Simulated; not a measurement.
# InO₂ (doublet): trial inputs and their diagnosis at distance In1–O2 = 2.607 Å

3 inputs are run for InO₂ (doublet) as typed; the log has to tell whether the result can be used and what must change.

Method: the settings change from run to run; program: unnamed code, Gaussian basis.

28 further runs of the same task are left out: 8 for a known fault of the program, 2 for a mislabelled method, 14 that didn't finish, 4 set aside as unsound or not needed.

## 1. The geometry

The geometry derives from a PBE0/def2-TZVP stationary point (not a proven minimum). One bond is set to the value named and the two fragments are kept rigid. No spin-orbit coupling is included. Elements past krypton take def2 core potentials.

3 atoms, charge 0, spin multiplicity 2.

Atoms are counted from 1 here; the program's logs count them from 0.

Bond lengths: In1–O3 1.862 Å.

## 2. Input 1

The input, in.yaml:

```yaml
crystal:
  periodic: [false, false, false]
  atoms:
    - {symbol: In, position_ang: [0.000000, 0.000000, 0.248218]}
    - {symbol: O, position_ang: [0.000000, 0.000000, -2.358782]}
    - {symbol: O, position_ang: [0.000000, 0.000000, 2.110563]}
basis:
  gaussian: {orbitals: def2-SVP}
magnetization: {spin_polarized: false, initial_magnetization: 1}
correlation: {method: ccsdtqp, electrons: outside_noble_gas}
```

On the command line:

```console
$ dft run in.yaml --threads 1 --pin off --events-out ev --progress --plain --max-ram 2393MiB
```

The program printed:

```text
Error: YAML parse error: error: line 10 column 23: unknown variant `ccsdtqp`, expected one of mp2, rpa, ccsd, ccsd_t, bccd, bccd_t, ccsdt, ccsdt_q, ccsdt_q_b, ccsdtq, fci, sc_nevpt2, fic_nevpt4_sd, fic_mrcisd_q, fic_mrcisd_q_relaxed
  --> <input>:10:23
   |
 8 |   gaussian: {orbitals: def2-SVP}
 9 | magnetization: {spin_polarized: false, initial_magnetization: 1}
10 | correlation: {method: ccsdtqp, electrons: outside_noble_gas}
   |                       ^ unknown variant `ccsdtqp`, expected one of mp2, rpa, ccsd, ccsd_t, bccd, bccd_t, ccsdt, ccsdt_q, ccsdt_q_b, ccsdtq, fci, sc_nevpt2, fic_nevpt4_sd, fic_mrcisd_q, fic_mrcisd_q_relaxed
```

Wall time 0.03 s (1 thread of Intel Xeon Platinum 8375C at 2.90GHz, shared host).

**Diagnosis.** The run was refused. The method's name isn't one that the program knows. To mend it, name one from the list in the message.

## 3. Input 2

The input, in.yaml:

```yaml
crystal:
  periodic: [false, false, false]
  atoms:
    - {symbol: In, position_ang: [0.000000, 0.000000, 0.248218]}
    - {symbol: O, position_ang: [0.000000, 0.000000, -2.358782]}
    - {symbol: O, position_ang: [0.000000, 0.000000, 2.110563]}
basis:
  gaussian: {orbitals: def2-SVP}
magnetization: {spin_polarized: false, initial_magnetization: 9}
correlation: {method: mp2, electrons: outside_noble_gas}
output: {forces: true}
```

Launched as before.

The program printed, shortened:

```text
Functional definition: HF
  name "HF"
  cite "Fock, Z. Phys. 61, 126 (1930) doi:10.1007/BF01340294"
  parent pbe
[...]
591 factors; integrals over basis functions are off by at most 2.9e-4 eV
[...]
mean field -9199.62981386 eV, -338.0801599263 hartree, gradient 7.9e-7 eV, S^2 24.750000; 9 other end points of the search recorded, 0 dependent functions left out
[...]
11 core orbitals not correlated, not the lowest: weight in the atoms' cores, before any rotation towards them, 0.744 or more for the frozen orbitals, at most 0.222 for the correlated occupied ones
reference -9199.62981386 eV, -338.0801599263 hartree; 12, 3 occupied and 31, 40 virtual orbitals, 591 factors
second order -5.32759609 eV of doubles, -0.20828508 eV of singles
[...]
Total energy: -9205.16569503 eV, -338.2835998069 hartree
Atom 0 at     0.000000     0.000000     0.248218 Å, force    -0.000000    -0.000000    -9.062437 eV/Å
Atom 1 at     0.000000     0.000000    -2.358782 Å, force     0.000000     0.000000    -2.676893 eV/Å
Atom 2 at     0.000000     0.000000     2.110563 Å, force     0.000000     0.000000    11.739330 eV/Å
Dipole moment:    -0.000000     0.000000    -1.921504 e Å
```

Wall time 3.5 s (1 thread of Intel Xeon Platinum 8375C at 2.90GHz, shared host).

What is wrong: The run converged, which proves nothing about the input. Far too many unpaired electrons are asked for. Its energy belongs to the state of multiplicity 10, not to the doublet that was meant. Cure: set initial_magnetization to that of the wanted state.

## 4. Input 3

The input, in.yaml:

```yaml
crystal:
  periodic: [false, false, false]
  atoms:
    - {symbol: In, position_ang: [0.000000, 0.000000, 0.131357]}
    - {symbol: O, position_ang: [0.000000, 0.000000, -1.248267]}
    - {symbol: O, position_ang: [0.000000, 0.000000, 1.116910]}
basis:
  gaussian: {orbitals: def2-SVP}
magnetization: {spin_polarized: true, initial_magnetization: 1}
hamiltonian: {xc: {name: PBE0}}
correlation: {method: ccsd, electrons: outside_noble_gas}
```

The command is unchanged.

The program printed, shortened:

```text
Functional definition: PBE0
  name "PBE0"
  cite "Adamo & Barone, J. Chem. Phys. 110, 6158 (1999) doi:10.1063/1.478522"
  cite "Perdew, Burke & Ernzerhof, Phys. Rev. Lett. 77, 3865 (1996) doi:10.1103/PhysRevLett.77.3865"
  parent pbe
[...]
600 factors; integrals over basis functions are off by at most 4.4e-4 eV
[...]
mean field -9171.23547485 eV, -337.0366872142 hartree, gradient 4.1e-6 eV, S^2 0.755086; 4 other end points of the search recorded, 0 dependent functions left out
11 core orbitals not correlated, not the lowest: weight in the atoms' cores, before any rotation towards them, 0.808 or more for the frozen orbitals, at most 0.092 for the correlated occupied ones
reference -9128.01251732 eV, -335.4482728225 hartree; 8, 7 occupied and 35, 36 virtual orbitals, 600 factors
second order -9.98785897 eV of doubles, -0.24694458 eV of singles
cycle   1  -9.72483706 eV  change    5.1e-1 eV  update   1.0e-1
[...]
cycle  11  -10.10741223 eV  change   -1.6e-5 eV  update   1.8e-5
Total energy: -9138.11992956 eV, -335.8197133710 hartree
```

Run time: 6 s. Hardware: 1 thread of Intel Xeon Platinum 8375C at 2.90GHz, shared host.

**Diagnosis.** The run converged, which proves nothing about the input. The coordinates are scaled by the bohr-ångström factor. The shortest distance is 0.99 Å, against 1.86 Å in the geometry of step 1. Its energy belongs to another geometry. To mend it, restore the coordinates in ångström.

## 5. Summary

```csv
input,level,ended,cause,time
1,'ccsdtqp'/def2-SVP,refused,the method's name isn't one that the program knows,0.03 s
2,MP2 on ROHF/def2-SVP,converged,far too many unpaired electrons are asked for,3.5 s
3,CCSD/def2-SVP,converged,the coordinates are scaled by the bohr-ångström factor,6 s
```

1 refused, 2 converged. The input that converges on a wrong geometry or spin is the dangerous one: no error points at it, so geometry and ⟨S²⟩ have to be checked.
